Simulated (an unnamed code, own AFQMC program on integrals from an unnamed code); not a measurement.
# The fluorine atom (doublet): AFQMC on the coupled-cluster ladder, def2-SVP, part 2 of 2

unnamed code, Gaussian basis, and an in-house AFQMC program on its integrals; all values are calculated; def2-SVP, frozen cores. Earlier steps stand in the parts before.

## 11. Full CI (quartet)

The input, in.yaml:

```yaml
crystal:
  periodic: [false, false, false]
  atoms:
    - {symbol: F, position_ang: [0.000000, 0.000000, 0.000000]}
basis:
  gaussian: {orbitals: def2-SVP}
magnetization: {spin_polarized: false, initial_magnetization: 3}
correlation: {method: fci, electrons: outside_noble_gas}
```

Started as:

```console
dft run in.yaml --threads 1 --pin off --events-out ev --progress --plain --max-ram 24576MiB --backend cuda --devices 0, --max-vram 18GiB
```

Output, cut to the lines that bear on the results:

```text
Functional definition: HF
  name "HF"
  cite "Fock, Z. Phys. 61, 126 (1930) doi:10.1007/BF01340294"
  parent pbe
[...]
92 factors; integrals over basis functions are off by at most 2.1e-8 eV
[...]
mean field -2667.21005804 eV, -98.0181617330 hartree, gradient 6.0e-6 eV, S^2 3.750000; 11 other end points of the search recorded, 0 dependent functions left out
[...]
1 core orbitals not correlated: weight in the atoms' cores, before any rotation towards them, 1.000 or more for the frozen orbitals, at most 0.000 for the correlated occupied ones
reference -2667.16405214 eV, -98.0164710475 hartree; 5, 2 occupied and 8, 11 virtual orbitals, 92 factors
state -2671.15727377 eV, -98.1632192357 hartree
Total energy: -2671.15727377 eV, -98.1632192357 hartree
```

Wall time 15 s (1 × NVIDIA H100 80GB HBM3 with 1 thread of AMD EPYC 7R13 (Zen 3), shared host).

From the report: 12,555 determinants, symmetry B3g.

## 12. CCSDT(Q) on UHF

The input, in.yaml:

```yaml
crystal:
  periodic: [false, false, false]
  atoms:
    - {symbol: F, position_ang: [0.000000, 0.000000, 0.000000]}
basis:
  gaussian: {orbitals: def2-SVP}
magnetization: {spin_polarized: true, initial_magnetization: 1}
correlation: {method: ccsdt_q, electrons: outside_noble_gas}
```

Same command.

Output, cut to the lines that bear on the results:

```text
Functional definition: HF
  name "HF"
  cite "Fock, Z. Phys. 61, 126 (1930) doi:10.1007/BF01340294"
  parent pbe
[...]
92 factors; integrals over basis functions are off by at most 2.1e-8 eV
[...]
mean field -2701.65666526 eV, -99.2840511997 hartree, gradient 2.3e-6 eV, S^2 0.752413; 4 other end points of the search recorded, 0 dependent functions left out
1 core orbitals not correlated: weight in the atoms' cores, before any rotation towards them, 1.000 or more for the frozen orbitals, at most 0.000 for the correlated occupied ones
reference -2701.65666526 eV, -99.2840511997 hartree; 4, 3 occupied and 9, 10 virtual orbitals, 92 factors
second order -3.76552660 eV of doubles, -0.00000000 eV of singles
cycle   1  -4.01000864 eV  change   -2.4e-1 eV  update   2.3e-2
[...]
cycle  10  -4.10249314 eV  change    1.8e-7 eV  update   4.4e-8
perturbative correction -0.00260521 eV, -0.0000957398 hartree
Total energy: -2705.76176361 eV, -99.4349107815 hartree
```

Wall time 31 s (1 × NVIDIA H100 80GB HBM3 with 1 thread of AMD EPYC 7R13 (Zen 3), shared host).

From the report: ⟨S²⟩ of the determinant 0.752 (pure doublet: 0.75); correlation -4.1051 eV; T1 0.003; largest double amplitude 0.05.

## 13. Phaseless AFQMC, CISD trial on UHF

It reads the integrals that the CCSD(T) run on this determinant wrote.

Started as:

```console
afqmc ham --method phaseless --trial cisd --walkers 4000 --populations 20 --least-time 60 --time-step 0.005 --steps-per-block 50 --equilibration-blocks 28 --max-blocks 4000 --target-error 0.0001 --factor-cut 1e-05 --start spin_pure --seed 4745 --release-times 0.24,0.5,1,1.5 --release-step 0.02 --release-every 3 --taylor-order 6
```

Output:

```text
orbitals 13  electrons 4 3  factors 70 of 71
reference energy -99.28405121 Eh
CCSD correlation -0.14974955 Eh in 7 cycles, weight of the determinant in the CISD state 0.9705
energy of the start -99.433792 Eh
 block  time / (1/Eh)  mean weight  energy / Eh
     1     0.250  0.9999  -99.433640
     2     0.500  1.0002  -99.434375
     3     0.750  0.9999  -99.434603
     4     1.000  0.9999  -99.434675
     5     1.250  0.9999  -99.434747
     6     1.500  0.9998  -99.434837
     7     1.750  1.0000  -99.434848
     8     2.000  1.0001  -99.434642
     9     2.250  1.0001  -99.435087
    10     2.500  0.9999  -99.434939
    11     2.750  1.0000  -99.434795
    12     3.000  0.9998  -99.434924
    13     3.250  0.9999  -99.435122
    14     3.500  1.0002  -99.434785
    15     3.750  0.9998  -99.434856
    16     4.000  0.9998  -99.434909
    17     4.250  1.0000  -99.434788
    18     4.500  1.0002  -99.435178
    19     4.750  1.0001  -99.434756
    20     5.000  1.0001  -99.434982
    21     5.250  0.9998  -99.435152
    22     5.500  1.0002  -99.435072
    23     5.750  0.9998  -99.434731
    24     6.000  1.0001  -99.435035
    25     6.250  0.9999  -99.434806
    26     6.500  1.0001  -99.434634
    27     6.750  0.9999  -99.434803
    28     7.000  1.0001  -99.435137
    29     7.250  0.9996  -99.430770
    30     7.500  1.0002  -99.434889
    31     7.750  1.0000  -99.434948
    32     8.000  1.0002  -99.434627
    33     8.250  1.0000  -99.435071
    34     8.500  0.9998  -99.434943
    35     8.750  1.0000  -99.434949
    36     9.000  0.9997  -99.435074
    37     9.250  0.9995  -99.435098
    38     9.500  1.0001  -99.434790
    39     9.750  0.9996  -99.434687
    40    10.000  1.0001  -99.434666
    41    10.250  1.0001  -99.434709
    42    10.500  0.9998  -99.434769
    43    10.750  1.0005  -99.435014
    44    11.000  1.0000  -99.434774
    45    11.250  1.0001  -99.435253
    46    11.500  1.0003  -99.434724
    47    11.750  1.0004  -99.434999
    48    12.000  1.0001  -99.435046
    49    12.250  0.9996  -99.435103
    50    12.500  1.0004  -99.434886
    51    12.750  0.9993  -99.434958
    52    13.000  1.0004  -99.434995
    53    13.250  1.0002  -99.434969
    54    13.500  1.0000  -99.434752
    55    13.750  0.9999  -99.434680
    56    14.000  1.0005  -99.434574
    57    14.250  0.9997  -99.434884
    58    14.500  1.0002  -99.435391
    59    14.750  0.9999  -99.434872
    60    15.000  0.9998  -99.435054
    61    15.250  0.9998  -99.435029
    62    15.500  0.9998  -99.434771
    63    15.750  0.9997  -99.434773
    64    16.000  0.9999  -99.434944
    65    16.250  1.0005  -99.434891
    66    16.500  1.0000  -99.435113
    67    16.750  0.9998  -99.435151
    68    17.000  1.0004  -99.434888
    69    17.250  1.0002  -99.434722
    70    17.500  1.0002  -99.434936
    71    17.750  1.0000  -99.434839
    72    18.000  1.0003  -99.434824
    73    18.250  1.0004  -99.434717
    74    18.500  1.0002  -99.434902
    75    18.750  0.9997  -99.434819
    76    19.000  0.9999  -99.434715
    77    19.250  1.0000  -99.434608
    78    19.500  1.0000  -99.434594
error from the spread of 20 populations
released: time / (1/Eh)  energy / Eh  error  mean overlap
  0.24  -99.434918  0.000024  1.0028
  0.50  -99.434931  0.000020  1.0032
  1.00  -99.434921  0.000020  1.0063
  1.50  -99.435057  0.000147  1.0087
energy -99.434803 +/- 0.000092 Eh
```

Hardware: 1 × NVIDIA H100 80GB HBM3 with 1 thread of AMD EPYC 7R13 (Zen 3), shared host.

Energy -2705.7588 ± 0.0025 eV. Caveats: constraint bias not in the error.

## 14. Phaseless AFQMC, single-determinant trial on UHF

It reads the integrals that the CCSD(T) run on this determinant wrote.

Started as:

```console
afqmc ham --method phaseless --trial hf --walkers 4000 --populations 20 --least-time 40 --time-step 0.005 --steps-per-block 20 --equilibration-blocks 112 --max-blocks 4000 --target-error 0.00048 --factor-cut 1e-05 --start spin_pure --seed 6099 --taylor-order 6
```

Output:

```text
orbitals 13  electrons 4 3  factors 70 of 71
reference energy -99.28405121 Eh
CCSD correlation -0.14974955 Eh in 7 cycles, weight of the determinant in the CISD state 0.9705
energy of the start -99.284125 Eh
 block  time / (1/Eh)  mean weight  energy / Eh
     1     0.100  1.0012  -99.348162
     2     0.200  1.0017  -99.382645
     3     0.300  1.0018  -99.401519
     4     0.400  1.0012  -99.415329
     5     0.500  1.0010  -99.423015
     6     0.600  1.0009  -99.427770
     7     0.700  1.0006  -99.431817
     8     0.800  1.0003  -99.433108
     9     0.900  1.0003  -99.434373
    10     1.000  1.0002  -99.433595
    11     1.100  0.9998  -99.428860
    16     1.600  1.0000  -99.433487
    21     2.100  0.9996  -99.438441
    26     2.600  1.0005  -99.439537
    31     3.100  0.9997  -99.435232
    36     3.600  1.0004  -99.434809
    41     4.100  0.9999  -99.435377
    46     4.600  1.0001  -99.435735
    51     5.100  0.9998  -99.432020
    56     5.600  0.9997  -99.432431
    61     6.100  0.9999  -99.433732
    66     6.600  1.0004  -99.432439
    71     7.100  1.0001  -99.434207
    76     7.600  1.0001  -99.434496
    81     8.100  1.0000  -99.432349
    86     8.600  1.0004  -99.436284
    91     9.100  1.0002  -99.433587
    96     9.600  0.9998  -99.430311
   101    10.100  1.0003  -99.432863
   106    10.600  0.9997  -99.430790
   111    11.100  1.0004  -99.434183
   116    11.600  1.0001  -99.436182
   121    12.100  0.9998  -99.430777
   126    12.600  1.0005  -99.433401
   131    13.100  1.0008  -99.436969
   136    13.600  0.9997  -99.436352
   141    14.100  0.9997  -99.429910
   146    14.600  1.0002  -99.430940
   151    15.100  1.0003  -99.434166
   156    15.600  0.9997  -99.426970
   161    16.100  0.9999  -99.431067
   166    16.600  0.9998  -99.432259
   171    17.100  0.9996  -99.435523
   176    17.600  0.9998  -99.436727
   181    18.100  1.0001  -99.433429
   186    18.600  0.9995  -99.437439
   191    19.100  1.0003  -99.433676
   196    19.600  0.9999  -99.437960
   201    20.100  0.9999  -99.436864
   206    20.600  1.0003  -99.430832
   211    21.100  1.0002  -99.435789
error from the spread of 20 populations
energy -99.433689 +/- 0.000472 Eh
```

Energy -2705.7285 ± 0.0129 eV. Caveats: constraint bias not in the error.

## 15. All levels side by side

The full CI on restricted orbitals is not used as the yardstick for these unrestricted rows.

On the UHF determinant, counted from CCSDT(Q) (a yardstick, not exact):

```csv
level,energy (eV),from CCSDT(Q) (kcal/mol),statistical error (kcal/mol)
HF,-2701.6567,+94.67,
MP2,-2705.4222,+7.83,
CCSD,-2705.7316,+0.70,
CCSD(T),-2705.7565,+0.12,
CCSDT(Q),-2705.7618,0.00,
"Phaseless AFQMC, CISD trial, step 0.005, 4000 walkers",-2705.7588,+0.07,0.06
"Phaseless AFQMC, single-determinant trial, step 0.005, 4000 walkers",-2705.7285,+0.77,0.30
```

The functionals' totals stand on their own zeros and serve differences with other points: PBE -2708.615 eV; r2SCAN -2710.221 eV; PBE0 -2708.868 eV; B3LYP -2711.355 eV; wB97M-V -2710.643 eV; B2PLYP -2709.497 eV.

## 16. Outcome

The summary covers parts 1 to 2.

| quantity | value |
| --- | --- |
| CCSD(T) on UHF from CCSDT(Q) | +0.12 kcal/mol |
| Phaseless AFQMC, CISD trial on UHF from CCSDT(Q) | +0.07 ± 0.06 kcal/mol |
| Phaseless AFQMC, single-determinant trial on UHF from CCSDT(Q) | +0.77 ± 0.30 kcal/mol |

In words: On UHF the phaseless walk with the CISD trial lies +0.07 kcal/mol from CCSDT(Q), within three error bars. Error bars are statistical and leave out the constraint, the time step and what remains of the start.
